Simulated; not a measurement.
# EuGaPt (Pnma): melt, quench and glass, part 2 of 4

What does a liquid and a glass of the formula of EuGaPt (Pnma) look like? Random packing, a short run at 2040 K, a quench and a relaxation.

DFT PBEsol, scalar-relativistic, plane waves, PAW. The steps go on from the part before.

### Step 7. Frames from the trajectory

Extended XYZ, with forces in eV/Å:

```xyz
18
Lattice="7.600 0.000 0.000 0.000 7.600 0.000 0.000 0.000 7.600" Properties=species:S:1:pos:R:3:forces:R:3 pbc="T T T" time_fs=57.0 T=1739 dE=1.7667
Eu    0.628    2.540    4.527   -0.146    0.191   -0.430
Eu    3.903    7.403    4.751    0.206   -0.606    0.351
Eu    5.668    4.087    1.024    0.940   -0.248    1.211
Eu    3.948    7.517    1.162    0.037   -0.046    0.152
Eu    6.730    0.150    6.872   -0.691   -1.347   -0.056
Eu    1.769    4.824    0.904   -0.856    1.068    0.514
Ga    5.020    2.135    3.499    2.755   -0.404   -0.244
Ga    3.799    4.379    4.165   -0.250    0.246   -0.504
Ga    1.079    1.957    8.112    0.239   -0.635    0.734
Ga    1.142    7.241    3.089    0.437   -0.283    0.129
Ga    3.335    2.650    7.288   -0.243   -0.480   -0.323
Ga    6.140    5.082    5.277   -0.048   -0.705    0.580
Pt    6.298    6.241    3.236   -0.076    0.566   -1.101
Pt    6.947    1.009    1.990   -0.396    0.432    0.591
Pt    5.262    2.282    5.906    0.285    0.654   -0.265
Pt    1.653    0.253    6.147    0.209    0.222    0.362
Pt    3.175    2.786    2.262   -1.767    0.032   -0.415
Pt    4.040    4.975    6.731   -0.634    1.341   -1.287
18
Lattice="7.600 0.000 0.000 0.000 7.600 0.000 0.000 0.000 7.600" Properties=species:S:1:pos:R:3:forces:R:3 pbc="T T T" time_fs=114.0 T=1786 dE=3.9015
Eu    0.711    2.468    4.519   -0.092    0.440   -0.315
Eu    3.861    7.453    4.760    0.273   -0.094    0.560
Eu    5.747    4.260    1.193    0.047   -0.383   -0.284
Eu    3.980    7.421    1.292   -0.082   -0.905   -0.167
Eu    6.681    0.209    6.786   -1.593   -1.023    0.361
Eu    1.658    4.837    0.843   -0.057    0.437    0.278
Ga    5.235    1.926    3.021   -2.723    2.324    5.456
Ga    3.682    4.607    4.049    0.284   -0.770   -0.267
Ga    0.907    1.945    8.046    0.739    0.122    0.561
Ga    1.312    7.319    3.037   -0.333   -0.366   -0.079
Ga    3.267    2.259    7.398    0.255    1.265   -0.778
Ga    6.243    5.323    5.287   -0.528   -1.182    0.513
Pt    6.429    6.304    3.158   -0.026    0.519   -0.725
Pt    6.860    1.117    2.010    5.524   -2.835   -2.911
Pt    5.108    2.229    5.840    0.245    0.955   -0.984
Pt    1.598    0.091    6.294    0.794    0.112    0.189
Pt    3.275    2.720    2.263   -2.694    0.847   -0.034
Pt    3.972    4.849    6.804   -0.032    0.535   -1.373
18
Lattice="7.600 0.000 0.000 0.000 7.600 0.000 0.000 0.000 7.600" Properties=species:S:1:pos:R:3:forces:R:3 pbc="T T T" time_fs=171.0 T=2131 dE=3.8582
Eu    0.785    2.558    4.491    0.079    0.081   -0.070
Eu    4.019    7.171    4.879   -1.302    2.237    0.059
Eu    5.806    4.336    1.539   -0.726   -1.390   -1.300
Eu    4.004    7.402    1.261   -0.243    0.175    0.584
Eu    6.433    0.155    6.744    1.689   -1.224    0.809
Eu    1.725    5.025    0.990   -0.369   -0.435    0.228
Ga    5.334    2.057    3.527    0.636   -0.327   -2.931
Ga    3.408    4.683    4.190   -0.010   -2.082   -0.788
Ga    0.939    1.971    8.059   -1.275   -0.202    1.114
Ga    1.096    7.314    3.139    1.564   -0.385    0.217
Ga    3.044    2.275    7.356    2.818    1.395   -1.185
Ga    5.971    5.137    5.255    0.209   -1.204   -0.240
Pt    6.393    6.393    3.094   -0.475    0.135    1.345
Pt    6.999    1.075    2.033   -0.201    0.694   -0.741
Pt    5.262    2.221    5.694   -0.980    2.051    3.912
Pt    1.778    0.161    6.481   -0.447   -0.107    0.163
Pt    3.416    2.797    2.349   -1.392    0.320   -0.234
Pt    3.921    4.730    6.841    0.426    0.269   -0.941
18
Lattice="7.600 0.000 0.000 0.000 7.600 0.000 0.000 0.000 7.600" Properties=species:S:1:pos:R:3:forces:R:3 pbc="T T T" time_fs=228.0 T=2721 dE=3.1232
Eu    0.927    2.784    4.395   -0.333   -0.653    0.335
Eu    3.962    7.211    4.696   -0.372    0.811    1.042
Eu    5.878    4.504    1.389   -0.783   -1.563   -1.507
Eu    3.967    7.423    1.416   -0.213    0.116   -0.624
Eu    6.515   -0.084    6.646    0.626   -0.307   -0.017
Eu    1.642    4.724    1.088    0.078    0.682   -0.174
Ga    5.570    2.385    3.460   -0.075   -0.122   -0.932
Ga    3.445    4.483    3.849    0.721    1.213    1.472
Ga    0.886    1.625    8.200    1.721    1.103    0.131
Ga    1.316    7.270    3.282   -0.557    0.005   -0.258
Ga    3.203    2.329    7.308    0.972    0.585   -0.799
Ga    5.915    4.713    5.412    0.688    0.241   -1.438
Pt    6.265    6.428    3.083    0.474   -0.080    1.950
Pt    6.855    1.016    1.966   -0.977   -0.202    0.934
Pt    5.306    2.296    5.717   -0.605    0.142    2.103
Pt    1.667    0.356    6.409    0.798   -0.557   -1.270
Pt    3.499    2.898    2.218   -0.948   -1.966   -1.063
Pt    3.978    4.719    6.774   -1.216    0.551    0.115
18
Lattice="7.600 0.000 0.000 0.000 7.600 0.000 0.000 0.000 7.600" Properties=species:S:1:pos:R:3:forces:R:3 pbc="T T T" time_fs=285.0 T=1761 dE=3.6424
Eu    1.013    2.751    4.553   -0.129   -0.597    0.117
Eu    3.906    7.283    4.716   -0.231    1.506    1.074
Eu    6.008    4.352    1.337   -0.938   -0.498   -1.850
Eu    4.262    7.308    1.221   -1.497   -0.068    0.150
Eu    6.565   -0.253    6.487    0.399    0.530    0.200
Eu    1.717    4.682    0.896    0.424    1.487    0.400
Ga    5.717    2.525    3.374   -0.637   -0.676    0.980
Ga    3.639    4.591    4.146    0.252   -1.051   -0.544
Ga    0.739    2.022    8.366    0.751   -0.594   -0.307
Ga    1.315    7.094    3.285   -0.712    0.177   -0.649
Ga    3.384    2.179    7.525    0.428    1.244   -1.398
Ga    6.051    4.778    5.289   -0.156   -0.632   -0.620
Pt    6.204    6.395    3.073    0.188   -1.824    2.303
Pt    6.792    0.893    2.040    0.929    0.878   -0.523
Pt    5.383    2.279    5.728   -0.482    0.186    0.876
Pt    1.438    0.425    6.575    1.778    0.488   -0.165
Pt    3.465    2.895    2.307   -0.903   -0.621    0.416
Pt    3.920    4.780    6.772    0.535    0.064   -0.459
18
Lattice="7.600 0.000 0.000 0.000 7.600 0.000 0.000 0.000 7.600" Properties=species:S:1:pos:R:3:forces:R:3 pbc="T T T" time_fs=342.0 T=2202 dE=3.6021
Eu    1.125    2.704    4.745   -0.565   -0.812   -0.232
Eu    4.091    7.565    4.944   -2.088   -1.116   -1.023
Eu    5.991    4.407    1.246   -0.505   -1.245   -0.701
Eu    3.911    7.027    1.033   -0.087    1.344    1.519
Eu    6.544   -0.317    6.367    2.196    0.172    0.767
Eu    1.623    4.662    0.970    0.214    1.285    0.764
Ga    5.554    2.367    3.332    1.415   -0.822    0.610
Ga    3.327    4.626    4.178    1.016    0.236   -0.115
Ga    1.041    1.993    8.399   -0.198   -1.542    0.567
Ga    1.208    7.088    3.353   -0.015    0.092   -0.602
Ga    3.634    2.210    7.498   -0.280    0.901    0.083
Ga    6.139    4.611    5.000   -1.012   -0.600    0.238
Pt    6.211    6.290    3.188   -0.068    0.027    0.786
Pt    6.972    0.795    2.002    0.044    0.664   -0.245
Pt    5.341    2.148    5.787    0.843    1.498    0.132
Pt    1.655    0.483    6.554    0.317   -0.201    0.035
Pt    3.437    2.745    2.405   -1.793   -0.050   -0.505
Pt    3.855    4.684    7.001    0.567    0.168   -2.079
```

### Step 8. The quench, with velocities drawn anew

input.yaml

```yaml
crystal:
  lattice:
    - [7.600165506, 0.0, 0.0]
    - [0.0, 7.600165506, 0.0]
    - [0.0, 0.0, 7.600165506]
  atoms:
    - { symbol: Eu, position: [0.1480261369, 0.3557708159, 0.6243396333], spin: 7.26 }
    - { symbol: Eu, position: [0.5383147495, 0.9954112294, 0.6504729785], spin: 7.26 }
    - { symbol: Eu, position: [0.7882778192, 0.5799151624, 0.1640039936], spin: 7.26 }
    - { symbol: Eu, position: [0.5146146164, 0.9245229278, 0.1359021272], spin: 7.26 }
    - { symbol: Eu, position: [0.8610513521, 0.9583224111, 0.8378080247], spin: 7.26 }
    - { symbol: Eu, position: [0.2136090131, 0.6133770588, 0.1275935641], spin: 7.26 }
    - { symbol: Ga, position: [0.7307363589, 0.3114313353, 0.4384361021] }
    - { symbol: Ga, position: [0.4376960649, 0.6086973283, 0.5497523542] }
    - { symbol: Ga, position: [0.1369837879, 0.2621675399, 0.105082155] }
    - { symbol: Ga, position: [0.1589793827, 0.9325619596, 0.4411356734] }
    - { symbol: Ga, position: [0.4781143563, 0.2908205268, 0.986573314] }
    - { symbol: Ga, position: [0.8077160806, 0.6066632891, 0.6578351672] }
    - { symbol: Pt, position: [0.817168957, 0.8276064371, 0.4195170564] }
    - { symbol: Pt, position: [0.9173917049, 0.1045449465, 0.2633970051] }
    - { symbol: Pt, position: [0.702722953, 0.2826107011, 0.7614843733] }
    - { symbol: Pt, position: [0.2177227209, 0.0635636054, 0.8623781642] }
    - { symbol: Pt, position: [0.452203611, 0.3612136169, 0.3164353785] }
    - { symbol: Pt, position: [0.5071868951, 0.6163649933, 0.9211270903] }
basis:
  ecutwfc: 420
kpoints:
  mp_grid: { grid: [1, 1, 1] }
hamiltonian:
  xc: pbesol
scf:
  occupations: { method: gaussian, width: 0.1 }
  lower_state_search: "off"
  convergence: { dr2_threshold: 1.0e-06 }
output:
  forces: true
  stress: true
  eigenvalues: true
  populations: true
magnetization:
  spin_polarized: true
md:
  timestep: 3.0
  n_steps: 95
  ensemble: nvt_langevin
  friction: 0.04
  temperature: 2040
  initial_velocities: maxwell_boltzmann
  seed: 562633
  temperature_schedule: [{ n_steps: 95, end_temperature: 300 }]
```

Run with:

```sh
$ dft run input.yaml --threads 8 --pin off --max-ram 14336MiB --backend cpu --events-out ev --progress --plain --runs-dir out
```

What it wrote, cut to the lines that bear on the results:

```text
Warning: md: disabling space-group detection — thermal motion breaks the input geometry's symmetry, so no spatial operation reduces the k-mesh or symmetrises the density; time reversal is kept, so that k and −k are solved as one point where they differ and the mesh holds both, and exact [...]
Warning: scf.convergence.dr2_threshold = 1e-6 eV is looser than this run's default, which is 1e-7 eV or tighter. The error in the forces grows as the threshold's square root, so leave the key out unless less accurate forces are enough
Warning: output.stress: scf.convergence.dr2_threshold = 1e-6 eV is looser than the 1.8e-9 eV advised for a printed stress (1e-10 eV for each atom of the cell: 18). What an SCF threshold leaves in a stress goes as its square root, and in the free energy as the threshold itself, and one [...]
Warning: RAYON_NUM_THREADS=8 ignored (pool sized by the plan → 8); use --threads N
[...]
SCF iter   1: F=—  HF=-148750.496903 eV  |F-HF|=—  |Δ(HF+E_count)|=         —  Δρ=2.32e-1 (↑2.32e-1 ↓1.73e-1)  dr2=5.50e1  dr2_m=1.61e2  M=44.710 μB ∫|m|=46.423 μB  β_m=1.00  ethr=3.10e-3  ⟨swp⟩=6.0  Hψ=1334  notcnv=0
[...]
spin=Collinear: Resta preconditioning applied to the charge; magnetization (m = ρ↑ − ρ↓) channel mixes plain (no charge-response kernel on spin).
[...]
spin=Collinear: Kerker preconditioning applied to the charge; magnetization (m = ρ↑ − ρ↓) channel mixes plain (no charge-response kernel on spin).
[...]
spin-set hold released at iteration 17 (site moments' squared step at or under half its running peak, from the soft ceiling on): the magnetisation degrees of freedom join the quasi-Newton model from the next iteration; the mixer history was flushed
[...]
SCF iter  20: F=—  HF=-148757.175997 eV  |F-HF|=—  |Δ(HF+E_count)|=   1.81e-2  Δρ=1.09e-2 (↑1.09e-2 ↓1.72e-3)  dr2=6.68e-1  dr2_m=1.26e-1  M=41.979 μB ∫|m|=42.786 μB  β_m=0.24  ethr=3.39e-4  ⟨swp⟩=3.5  Hψ=632  notcnv=0  defer=56
```

### Step 9. The output, continued: quench, thermostat set-point from 2040 to 300 K

The log, continued, cut to the lines that bear on the results:

```text
SCF iter  21: F=—  HF=-148757.208299 eV  |F-HF|=—  |Δ(HF+E_count)|=   3.23e-2  Δρ=1.33e-2 (↑1.33e-2 ↓1.08e-3)  dr2=9.86e-1  dr2_m=1.79e-1  M=41.952 μB ∫|m|=42.716 μB  β_m=0.18  ethr=2.32e-4  ⟨swp⟩=4.5  Hψ=712  notcnv=0  defer=56
[...]
md step    40: t =   120.00 fs  T =  1384.5 K (target 1316.5 K)  F+E_penalty+E_count = -148757.92832584 eV  E_kin = 3.221319 eV  P_inst = -1.4380 GPa  (20 SCF iters)
md step    41: t =   123.00 fs  T =  1541.0 K (target 1298.2 K)  F+E_penalty+E_count = -148758.04830306 eV  E_kin = 3.585306 eV  P_inst = -1.4850 GPa  (22 SCF iters)
md step    42: t =   126.00 fs  T =  1688.4 K (target 1279.9 K)  F+E_penalty+E_count = -148758.17301874 eV  E_kin = 3.928390 eV  P_inst = -1.5471 GPa  (20 SCF iters)
```

### Step 10. More of the same log: quench, thermostat set-point from 2040 to 300 K

The log, continued, cut to the lines that bear on the results:

```text
md step    43: t =   129.00 fs  T =  1719.5 K (target 1261.6 K)  F+E_penalty+E_count = -148758.26545749 eV  E_kin = 4.000806 eV  P_inst = -1.6464 GPa  (21 SCF iters)
[...]
md step    56: t =   168.00 fs  T =  1121.3 K (target 1023.5 K)  F+E_penalty+E_count = -148758.12950875 eV  E_kin = 2.608953 eV  P_inst = -1.9466 GPa  (22 SCF iters)
[...]
     5     Eu     17.0117     7.0910
     6     Ga     13.3003     0.0347
     7     Ga     13.0728     0.0569
     8     Ga     13.2691     0.0506
     9     Ga     13.3729    -0.0122
    10     Ga     13.2039     0.0139
    11     Ga     13.2147     0.0408
    12     Pt     17.7279    -0.0324
    13     Pt     17.6792    -0.0175
    14     Pt     17.6799     0.0069
    15     Pt     17.6996    -0.0523
    16     Pt     17.7235    -0.0462
    17     Pt     17.7029    -0.0796
  spilling = 0.001941 (of n_electrons = 288.000000)
```

Wall time 6.9 min (8 threads of Arm Neoverse V2, shared host); peak memory 0.99 GiB.

### Step 11. The trajectory

The trajectory, every 5 steps (energies from step 0); msd is the mean square displacement from the start, the centre of mass held:

```csv
time (fs),T (K),potential energy change (meV/atom),pressure (GPa),msd Ga (Å²),msd Eu (Å²),msd Pt (Å²)
0.0,1927,0.0,-0.9,0.000,0.000,0.000
15.0,1955,9.7,-0.9,0.015,0.006,0.004
30.0,1897,24.1,-1.1,0.053,0.018,0.015
45.0,1580,28.4,-1.7,0.100,0.032,0.027
60.0,2073,36.7,-1.1,0.130,0.050,0.036
75.0,1664,47.9,-0.7,0.166,0.072,0.042
90.0,1696,16.1,-0.7,0.177,0.087,0.051
105.0,1151,-6.2,-1.1,0.187,0.106,0.058
120.0,1385,-41.2,-1.4,0.182,0.118,0.064
135.0,1397,-62.6,-1.9,0.194,0.130,0.068
150.0,1470,-61.3,-1.8,0.231,0.142,0.072
165.0,1154,-56.4,-2.0,0.264,0.146,0.077
180.0,1018,-32.5,-1.7,0.304,0.163,0.092
195.0,1268,-35.5,-1.6,0.340,0.189,0.107
210.0,992,-65.8,-2.1,0.329,0.213,0.130
225.0,1105,-88.7,-2.4,0.339,0.219,0.146
240.0,661,-103.1,-2.5,0.359,0.221,0.158
255.0,654,-112.1,-2.3,0.387,0.216,0.166
270.0,517,-121.5,-2.5,0.419,0.203,0.168
285.0,432,-119.8,-2.5,0.432,0.198,0.175
```

time (fs), T (K) and a bar:
```
      0.0       1927 #######################
     12.0       2050 #########################
     24.0       1906 #######################
     36.0       2028 #########################
     51.0       1599 ##################
     63.0       2357 ##############################
     75.0       1664 ###################
     87.0       1712 ####################
     99.0       1250 #############
    111.0       1068 ##########
    123.0       1541 #################
    135.0       1397 ###############
    150.0       1470 ################
    162.0       1186 ############
    174.0        965 ########
    186.0        868 #######
    198.0       1435 ################
    210.0        992 #########
    222.0       1156 ###########
    234.0        745 #####
    249.0        485 #
    261.0        478 #
    273.0        546 ##
    285.0        432
```

Pair distribution over the second half of the run:

```csv
r (Å),g Eu–Eu,g Eu–Ga,g Eu–Pt
0.68,0.00,0.00,0.00
0.84,0.00,0.00,0.00
1.00,0.00,0.00,0.00
1.16,0.00,0.00,0.00
1.32,0.00,0.00,0.00
1.48,0.00,0.00,0.00
1.64,0.00,0.00,0.00
1.80,0.00,0.00,0.00
1.96,0.00,0.00,0.00
2.12,0.00,0.00,0.00
2.28,0.00,0.00,0.00
2.44,0.00,0.00,0.00
2.60,0.00,0.04,0.33
2.76,0.00,0.51,2.37
2.92,0.00,2.19,2.13
3.08,0.87,3.70,2.76
3.24,0.48,3.26,3.22
3.40,0.72,1.41,2.29
3.56,1.94,1.09,1.49
3.72,0.79,0.57,1.35
```

First peaks of g(r) that rise above 1 (not always the tallest), and, where a minimum follows, the mean number of second-named atoms round a first-named one up to the next minimum:

```csv
pair,peak (Å),height,minimum (Å),neighbours
Eu–Ga,3.16,4.0,-,-
Eu–Pt,3.24,3.2,-,-
```

### Step 12. Snapshots as a file

Positions (Å) and forces (eV/Å):

```xyz
18
Lattice="7.600 0.000 0.000 0.000 7.600 0.000 0.000 0.000 7.600" Properties=species:S:1:pos:R:3:forces:R:3 pbc="T T T" time_fs=48.0 T=1447 dE=0.5553
Eu    1.204    2.721    4.676   -0.466   -1.013   -0.178
Eu    3.939    7.678    4.904   -0.599   -0.880   -0.083
Eu    5.975    4.301    1.143    0.030   -1.695    0.601
Eu    4.002    7.097    1.086   -0.283    1.478    1.697
Eu    6.577    7.201    6.656    1.112    0.173   -0.055
Eu    1.663    4.755    0.820   -0.493    1.632    1.531
Ga    5.681    2.068    3.510   -0.410    0.989   -0.355
Ga    3.389    4.674    4.143    1.143    0.494   -0.009
Ga    0.850    2.220    0.598   -1.461   -2.075    0.817
Ga    1.323    6.989    3.404   -0.694    0.213   -0.844
Ga    3.251    2.317    7.325    1.109    0.295    0.108
Ga    6.332    4.343    4.864   -0.997    0.823   -0.024
Pt    6.362    6.094    3.177    0.239    0.957    0.370
Pt    6.905    0.819    2.005    1.451   -0.531   -1.092
Pt    5.491    2.318    5.917   -0.386   -0.252    1.114
Pt    1.647    0.448    6.697    0.396   -0.570   -0.274
Pt    3.406    2.889    2.440   -0.372   -0.663   -0.099
Pt    3.903    4.706    7.118    0.681    0.626   -3.224
18
Lattice="7.600 0.000 0.000 0.000 7.600 0.000 0.000 0.000 7.600" Properties=species:S:1:pos:R:3:forces:R:3 pbc="T T T" time_fs=96.0 T=1571 dE=0.1131
Eu    1.126    2.599    4.515   -0.190   -0.787    0.221
Eu    3.843    7.565    4.832    0.620    0.414    0.407
Eu    5.916    4.346    1.224    0.127   -1.231    0.221
Eu    3.883    7.173    1.317    0.305    1.124    0.461
Eu    6.749    7.137    6.711    0.097    0.174   -0.414
Eu    1.803    4.697    0.681   -0.814    1.772    1.835
Ga    5.946    2.316    3.324   -0.982   -1.277   -0.047
Ga    3.279    4.690    4.289    0.806   -0.139   -0.496
Ga    0.649    2.212    0.393   -2.136    0.115    1.189
Ga    1.240    6.968    3.370   -0.219   -0.113   -0.695
Ga    3.210    2.407    7.367    2.302    0.340   -0.127
Ga    6.277    4.364    4.639   -0.944   -0.523    1.486
Pt    6.332    6.146    3.268   -0.102    2.125   -0.101
Pt    7.105    0.654    1.980    0.693    0.713   -0.716
Pt    5.604    2.417    5.944   -0.226   -0.201    0.606
Pt    1.757    0.609    6.805    0.442   -2.631   -1.281
Pt    3.358    2.826    2.512    0.082   -0.447    0.132
Pt    4.082    4.780    6.980    0.141    0.573   -2.682
18
Lattice="7.600 0.000 0.000 0.000 7.600 0.000 0.000 0.000 7.600" Properties=species:S:1:pos:R:3:forces:R:3 pbc="T T T" time_fs=144.0 T=1399 dE=-1.1140
Eu    1.109    2.554    4.299   -0.871   -1.242    0.524
Eu    3.881    7.513    4.814    0.179    0.001    0.239
Eu    5.968    4.164    1.217   -0.227    0.576    0.473
Eu    3.757    7.195    1.381    0.755    1.189    0.100
Eu    6.761    7.124    6.619    0.340    0.114   -0.206
Eu    1.962    4.761    0.737   -1.263    0.361    0.952
Ga    5.667    2.142    3.237    0.501   -0.688    0.561
Ga    3.262    4.466    4.450    0.997    0.600   -0.334
Ga    0.414    2.259    0.336    0.773   -0.272   -0.956
Ga    1.162    6.972    3.236    0.704   -0.523    0.018
Ga    3.464    2.419    7.336    0.277   -0.494   -0.107
Ga    6.351    4.348    4.694   -1.047    0.375   -0.248
Pt    6.310    6.342    3.362   -0.621    0.108    0.476
Pt    7.245    0.670    1.883   -0.502    0.415   -0.381
Pt    5.544    2.382    5.911    0.377   -0.532    0.205
Pt    1.920    0.495    6.709   -0.595   -0.035    0.540
Pt    3.356    2.865    2.543    0.094   -0.820   -0.364
Pt    4.197    4.778    6.820    0.128    0.864   -1.494
18
Lattice="7.600 0.000 0.000 0.000 7.600 0.000 0.000 0.000 7.600" Properties=species:S:1:pos:R:3:forces:R:3 pbc="T T T" time_fs=189.0 T=1004 dE=-0.5095
Eu    0.991    2.345    4.221   -0.468   -0.839    0.684
Eu    3.895    7.476    4.816    0.425   -0.483   -0.106
Eu    6.176    4.097    1.305   -1.590    1.516    0.462
Eu    3.745    7.271    1.261    1.169    0.728    0.364
Eu    6.901    7.061    6.602   -0.228   -0.051   -0.182
Eu    1.960    4.795    0.911   -0.142   -0.852   -0.049
Ga    5.439    1.975    3.147    1.563   -0.332    1.010
Ga    3.278    4.356    4.508    0.491   -0.003   -0.647
Ga    0.244    2.295    0.155    1.314   -0.947   -1.175
Ga    1.265    6.889    3.098   -0.208    0.073   -0.023
Ga    3.616    2.214    7.169   -2.789    0.853    2.141
Ga    6.368    4.368    4.679   -1.229   -0.166   -0.407
Pt    6.337    6.411    3.435   -0.045    0.238    0.254
Pt    7.193    0.755    1.882    0.223    0.188   -0.546
Pt    5.406    2.394    5.930    3.859   -0.282   -2.023
Pt    2.019    0.398    6.653   -1.326    0.089    0.831
Pt    3.285    2.707    2.550   -0.811   -0.309   -0.310
Pt    4.278    4.803    6.762   -0.209    0.581   -0.278
18
Lattice="7.600 0.000 0.000 0.000 7.600 0.000 0.000 0.000 7.600" Properties=species:S:1:pos:R:3:forces:R:3 pbc="T T T" time_fs=237.0 T=704 dE=-1.8113
Eu    0.766    2.161    4.244    0.715   -0.179    0.346
Eu    3.924    7.343    4.790    0.123    0.174    0.231
Eu    6.124    4.102    1.385   -0.865    1.050   -0.748
Eu    3.775    7.269    1.064    1.347    0.440    0.812
Eu    6.993    7.032    6.512   -0.697   -0.692   -0.131
Eu    2.084    4.598    0.946   -0.729    0.361    0.113
Ga    5.645    1.974    3.168   -0.712   -0.543    0.846
Ga    3.266    4.236    4.477    0.295   -0.252   -0.499
Ga    0.328    2.130   -0.068    0.102    0.191   -0.015
Ga    1.432    7.016    3.045   -0.577   -0.146   -0.248
Ga    3.507    2.243    7.356    0.426    1.193   -0.473
Ga    6.218    4.297    4.499   -0.855    0.158   -0.144
Pt    6.315    6.498    3.601    0.549    0.494   -0.463
Pt    7.205    0.707    1.791    0.474   -0.199   -0.518
Pt    5.539    2.420    5.901    0.734   -0.657    0.384
Pt    1.973    0.413    6.649   -0.624   -0.135    0.117
Pt    3.232    2.696    2.498    0.315   -1.240    0.489
Pt    4.298    4.872    6.667   -0.022   -0.017   -0.098
18
Lattice="7.600 0.000 0.000 0.000 7.600 0.000 0.000 0.000 7.600" Properties=species:S:1:pos:R:3:forces:R:3 pbc="T T T" time_fs=285.0 T=432 dE=-2.1558
Eu    0.778    2.230    4.252    0.254    0.009    0.152
Eu    3.892    7.367    4.762   -0.171   -0.112    0.687
Eu    5.989    4.150    1.393   -0.652    0.163   -0.480
Eu    3.855    7.304    1.004    0.926    0.370    0.867
Eu    6.977    6.981    6.506   -0.604   -0.767   -0.238
Eu    1.986    4.511    1.022   -0.629    1.027    0.364
Ga    5.499    1.857    3.276    0.932   -0.220    0.085
Ga    3.357    4.146    4.577   -0.517   -0.693   -1.324
Ga    0.293    2.040   -0.146   -0.251    0.875    0.146
Ga    1.346    7.075    3.199   -0.180   -0.360   -0.604
Ga    3.421    2.350    7.380    0.750    0.373   -0.864
Ga    6.013    4.292    4.432   -0.094    0.578   -0.121
Pt    6.286    6.568    3.597    0.423    0.125   -0.624
Pt    7.237    0.787    1.809   -0.059   -0.237   -0.122
Pt    5.536    2.362    5.828    0.396   -0.714    0.916
Pt    1.932    0.393    6.686   -0.081   -0.168   -0.193
Pt    3.293    2.577    2.473   -0.369   -0.564    0.379
Pt    4.387    4.890    6.593   -0.074    0.313    0.974
```

(Continued in part 3 of 4.)
